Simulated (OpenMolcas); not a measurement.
# Os³⁺ among point charges: CASSCF levels and susceptibility, part 2 of 2

Aim: the splitting of the states of Os³⁺ in the field of 6 point charges, its lowest levels with spin-orbit coupling and its magnetic susceptibility.

OpenMolcas 26.06; ANO-RCC-VTZP, DKH2, active space 5 electrons in 5 orbitals (5d), orbitals: per spin and parity. Surroundings: 6 point charges of -1.7 e arranged as an octahedron (Oh), 1.9 Å from the ion. The active orbitals were held to one l. Earlier steps stand in the parts before.

## Step 6: State interaction with spin-orbit coupling

Contents of a.inp:

```
&RASSI
NrOfJobIphs=3 1 24 75
1
1 2 3 4 5 6 7 8 9 10 11 12 13 14 15 16 17 18 19 20 21 22 23 24
1 2 3 4 5 6 7 8 9 10 11 12 13 14 15 16 17 18 19 20 21 22 23 24 25 26 27
28 29 30 31 32 33 34 35 36 37 38 39 40 41 42 43 44 45 46 47 48 49 50 51
52 53 54 55 56 57 58 59 60 61 62 63 64 65 66 67 68 69 70 71 72 73 74 75
IphNames
JOB001
JOB002
JOB003
EJob
SpinOrbit
DIPRint=1.0
SOCoupling=1000.0
Subsets=2
Property=9
'ANGMOM' 1 'ANGMOM' 2 'ANGMOM' 3 'MLTPL  1' 1 'MLTPL  1' 2 'MLTPL  1' 3
'AMFI' 1 'AMFI' 2 'AMFI' 3
SOProperty=3
'ANGMOM' 1 'ANGMOM' 2 'ANGMOM' 3
```

Output:

```text
SPIN-FREE ENERGIES:
  (Shifted by EMIN (a.u.) =     -17244.3913457879)

 SF State       Relative EMIN(au)   Rel lowest level(eV)    D:o, cm**(-1)      L_eff

     1             0.0000000000        0.0000000000              0.0000         0.0
     2             0.0582128436        1.5840521725          12776.2424         3.1
     3             0.0582128436        1.5840521725          12776.2424         3.1
     4             0.0582128436        1.5840521725          12776.2424         3.1
    26             0.0618413787        1.6827896427          13572.6138         4.5
    27             0.0618413787        1.6827896427          13572.6138         4.5
    28             0.0618413787        1.6827896427          13572.6138         4.5
     5             0.0822968284        2.2394107842          18062.0661         3.4
     6             0.0822968284        2.2394107842          18062.0661         3.4
     7             0.0822968284        2.2394107842          18062.0661         3.4
    29             0.1089178817        2.9638065494          23904.7119         4.8
     8             0.1128384097        3.0704895485          24765.1684         3.9
     9             0.1128384097        3.0704895485          24765.1684         3.9
    30             0.1130972962        3.0775342091          24821.9874         5.3
    31             0.1130972962        3.0775342091          24821.9874         5.3
    32             0.1130972962        3.0775342091          24821.9874         5.3
    10             0.1141107813        3.1051125445          25044.4217         4.0
    33             0.1178692931        3.2073868598          25869.3196         4.9
    34             0.1178692931        3.2073868598          25869.3196         4.9
    35             0.1178692931        3.2073868598          25869.3196         4.9
    12             0.1233304555        3.3559926597          27067.9063         2.9
    13             0.1233304555        3.3559926597          27067.9063         2.9
    11             0.1233304555        3.3559926597          27067.9063         2.9
    36             0.1252010637        3.4068945023          27478.4573         4.7
    37             0.1252010637        3.4068945023          27478.4573         4.7
    14             0.1414898121        3.8501339281          31053.4244         2.0
    15             0.1414898121        3.8501339281          31053.4244         2.0
    38             0.1482149391        4.0331339560          32529.4191         3.8
    39             0.1482149391        4.0331339560          32529.4191         3.8
    40             0.1482149391        4.0331339560          32529.4191         3.8
    41             0.1590612169        4.3282762087          34909.9019         5.6
    42             0.1620642027        4.4099916168          35568.9811         4.6
    43             0.1620642027        4.4099916168          35568.9811         4.6
    44             0.1630531206        4.4369014436          35786.0235         4.5
    45             0.1630531206        4.4369014436          35786.0235         4.5
    46             0.1630531206        4.4369014436          35786.0235         4.5
    17             0.1644964977        4.4761777352          36102.8082         2.5
    16             0.1644964977        4.4761777352          36102.8082         2.5
    18             0.1644964977        4.4761777352          36102.8082         2.5
    47             0.1741226847        4.7381196271          38215.5120         3.9
Eigenvalues of complex Hamiltonian:
   -----------------------------------
  (Shifted by EMIN (a.u.) =     -17244.3913457879)

 SO State       Relative EMIN(au)   Rel lowest level(eV)    D:o, cm**(-1)     J-value

     1            -0.0169858962        0.0000000000              0.0000         2.1
     2            -0.0169858962        0.0000000000              0.0000         2.1
     3            -0.0146466647        0.0636537319            513.4020         1.9
     4            -0.0146466647        0.0636537318            513.4020         2.2
     5            -0.0146466647        0.0636537319            513.4020         2.0
     6            -0.0146466647        0.0636537318            513.4020         2.1
     7             0.0161413275        0.9014376794           7270.5852         2.8
     8             0.0161413275        0.9014376794           7270.5852         2.8
     9             0.0420651384        1.6068605091          12960.2040         3.0
    10             0.0420651384        1.6068605091          12960.2040         3.0
    11             0.0420651385        1.6068605125          12960.2041         3.1
    12             0.0420651385        1.6068605125          12960.2041         3.1
    13             0.0467645381        1.7347376908          13991.6031         2.8
    14             0.0467645381        1.7347376908          13991.6031         2.8
    15             0.0467645381        1.7347376911          13991.6031         2.8
    16             0.0467645381        1.7347376911          13991.6031         2.8
    17             0.0549752156        1.9581616081          15793.6385         2.4
    18             0.0549752156        1.9581616081          15793.6385         2.4
    19             0.0605150027        2.1089068939          17009.4812         3.1
    20             0.0605150027        2.1089068939          17009.4812         3.1
    21             0.0605150027        2.1089068931          17009.4812         3.0
    22             0.0605150027        2.1089068931          17009.4812         3.0
    23             0.0636411661        2.1939741343          17695.5948         2.8
    24             0.0636411661        2.1939741343          17695.5948         2.8
    25             0.0741404141        2.4796732262          19999.9134         3.4
    26             0.0741404141        2.4796732262          19999.9134         3.4
    27             0.0757679972        2.5239620177          20357.1265         3.2
    28             0.0757679972        2.5239620177          20357.1265         3.2
    29             0.0757679972        2.5239620185          20357.1266         3.2
    30             0.0757679972        2.5239620185          20357.1266         3.2
    31             0.0773237434        2.5662960303          20698.5734         3.5
    32             0.0773237435        2.5662960307          20698.5734         3.4
    33             0.0773237435        2.5662960307          20698.5734         3.4
    34             0.0773237434        2.5662960303          20698.5734         3.5
    35             0.0785066790        2.5984853474          20958.1977         3.3
    36             0.0785066790        2.5984853474          20958.1977         3.3
    37             0.0884814676        2.8699131721          23147.4108         3.3
    38             0.0884814676        2.8699131721          23147.4108         3.3
    39             0.0884814676        2.8699131732          23147.4108         3.3
    40             0.0884814676        2.8699131732          23147.4108         3.3
    41             0.0901252353        2.9146423694          23508.1761         3.8
Weights of the five most important spin-orbit-free states for each spin-orbit state.

 SO State  Total energy (au)           Spin-free states, spin, and weights
 -------------------------------------------------------------------------------------------------------
    1        -0.016986       1 2.5  0.7161    4 1.5  0.0598    2 1.5  0.0598    3 1.5  0.0598   26 0.5  0.0203
    2        -0.016986       1 2.5  0.7161    4 1.5  0.0598    2 1.5  0.0598    3 1.5  0.0598   26 0.5  0.0203
    3        -0.014647       1 2.5  0.8273    3 1.5  0.0712    4 1.5  0.0378    2 1.5  0.0226   17 1.5  0.0072
    4        -0.014647       1 2.5  0.8273    2 1.5  0.0659    4 1.5  0.0489    3 1.5  0.0167   18 1.5  0.0072
    5        -0.014647       1 2.5  0.8273    3 1.5  0.0684    4 1.5  0.0448    2 1.5  0.0184   17 1.5  0.0070
    6        -0.014647       1 2.5  0.8273    2 1.5  0.0685    4 1.5  0.0439    3 1.5  0.0191   18 1.5  0.0077
    7         0.016141       1 2.5  0.2009   27 0.5  0.1717   26 0.5  0.1717   28 0.5  0.1717    3 1.5  0.0498
    8         0.016141       1 2.5  0.2009   27 0.5  0.1717   26 0.5  0.1717   28 0.5  0.1717    3 1.5  0.0498
    9         0.042065      26 0.5  0.2417    3 1.5  0.2195    4 1.5  0.1836   27 0.5  0.1144    2 1.5  0.0799
   10         0.042065      26 0.5  0.2417    3 1.5  0.2195    4 1.5  0.1836   27 0.5  0.1144    2 1.5  0.0799
   11         0.042065       2 1.5  0.2422   28 0.5  0.2284   27 0.5  0.1410    4 1.5  0.1384    3 1.5  0.1025
   12         0.042065       2 1.5  0.2422   28 0.5  0.2284   27 0.5  0.1410    4 1.5  0.1384    3 1.5  0.1025
```

Time for these steps: 51 s (1 thread of Intel Xeon Platinum 8259CL at 2.50GHz (Skylake/Cascade Lake), shared host).

States without spin-orbit coupling:

| state | degeneracy | E (cm-1) | free-ion L (%) |
| --- | --- | --- | --- |
| 6A1 | 1 | 0 | S (100) |
| 4T1 | 3 | 12776 | G (58) |
| 2T2 | 3 | 13573 | I (31) |
| 4T2 | 3 | 18062 | G (53) |
| 2A2 | 1 | 23905 | I (55) |
| 4E | 2 | 24765 | G (98) |
| 2T1 | 3 | 24822 | I (60) |
| 4A1 | 1 | 25044 | G (100) |
| 2T2 | 3 | 25869 | I (50) |
| 4T2 | 3 | 27068 | D (60) |
| 2E | 2 | 27478 | I (35) |
| 4E | 2 | 31053 | D (98) |
| 2T1 | 3 | 32529 | F (41) |
| 2A1 | 1 | 34910 | I (83) |
| 2E | 2 | 35569 | I (50) |
| 2T2 | 3 | 35786 | G (39) |
| 4T1 | 3 | 36103 | F (48) |
| 2T2 | 3 | 38216 | D (51) |
| 2A1 | 1 | 39189 | G (74) |
| 2E | 2 | 42516 | G (77) |
| 2T1 | 3 | 43355 | H (72) |
| 4A2 | 1 | 43454 | F (100) |
| 2T2 | 3 | 43494 | F (52) |
| 2A2 | 1 | 45163 | F (75) |

With spin-orbit coupling:

```csv
E (cm-1),Degeneracy,Label,2S+1,g
0.0,2,Γ7,6,3.08 3.08 3.08
513.4,4,Γ8,6,
7271,2,Γ7,2,2.44 2.44 2.44
12960,4,Γ8,4,
13992,4,Γ8,4,
15794,2,Γ6,4,2.45 2.45 2.45
17009,4,Γ8,4,
17696,2,Γ7,4,1.53 1.53 1.53
20000,2,Γ6,4,3.13 3.13 3.13
20357,4,Γ8,4,
20699,4,Γ8,2,
20958,2,Γ7,4,2.27 2.27 2.27
23147,4,Γ8,4,
23508,2,Γ7,4,0.69 0.69 0.69
25068,2,Γ6,4,0.48 0.48 0.48
26134,4,Γ8,4,
26869,2,Γ7,4,1.51 1.51 1.51
26880,4,Γ8,4,
27911,2,Γ6,4,3.37 3.37 3.37
28964,4,Γ8,4,
30119,4,Γ8,4,
30772,4,Γ8,4,
31125,2,Γ6,2,0.41 0.41 0.41
31237,2,Γ7,4,1.10 1.10 1.10
```

The table of states holds 24 of 43 computed; the rest, higher up, is left out. Principal g values are given for doublets only; a zero marks a field direction without first-order Zeeman splitting.

Powder χT (cm³ K/mol): 0.90 at 2 K, 0.93 at 5 K, 0.97 at 10 K, 1.04 at 20 K, 1.28 at 50 K, 1.66 at 100 K, 2.05 at 150 K, 2.40 at 200 K, 2.70 at 250 K, 2.94 at 300 K.

A ligand-field fit to the states below 45000 cm-1 gives 10Dq = 14438 cm-1, B = 830 cm-1 and C = 3291 cm-1 (C/B = 3.97), with a deviation of 476 cm-1.

## Step 7: What came out

This closing draws on all 2 parts.

```
                 quantity                            value
                   method                           CASSCF
   spin-free ground state  6A1, 1-fold in its orbital part
             lowest level  2-fold Γ7, g = 3.08, 3.08, 3.08
               next level                       513.4 cm⁻¹
              χT at 300 K                   2.94 cm³ K/mol
effective moment at 300 K                          4.85 μB
```

What this shows: The spin-free ground state (6A1) comes to 100 % from free-ion S terms and keeps the highest spin of the shell. χT at 300 K is 2.94, against 4.39 cm³ K/mol for the spin alone, so spin-orbit coupling lowers it. An active space of the d shell alone favours high spin; real ions in strong fields can be low spin. A ligand-field fit to the states below 45000 cm-1 gives 10Dq = 14438 cm-1, B = 830 cm-1 and C = 3291 cm-1 (C/B = 3.97), with a deviation of 476 cm-1. The field of point charges can differ much from that of real complexes. With metal d orbitals alone active, the gaps between spin states are rough; where two lie within a few thousand cm-1, their order is open. This is an electrostatic model: the charges have no orbitals.
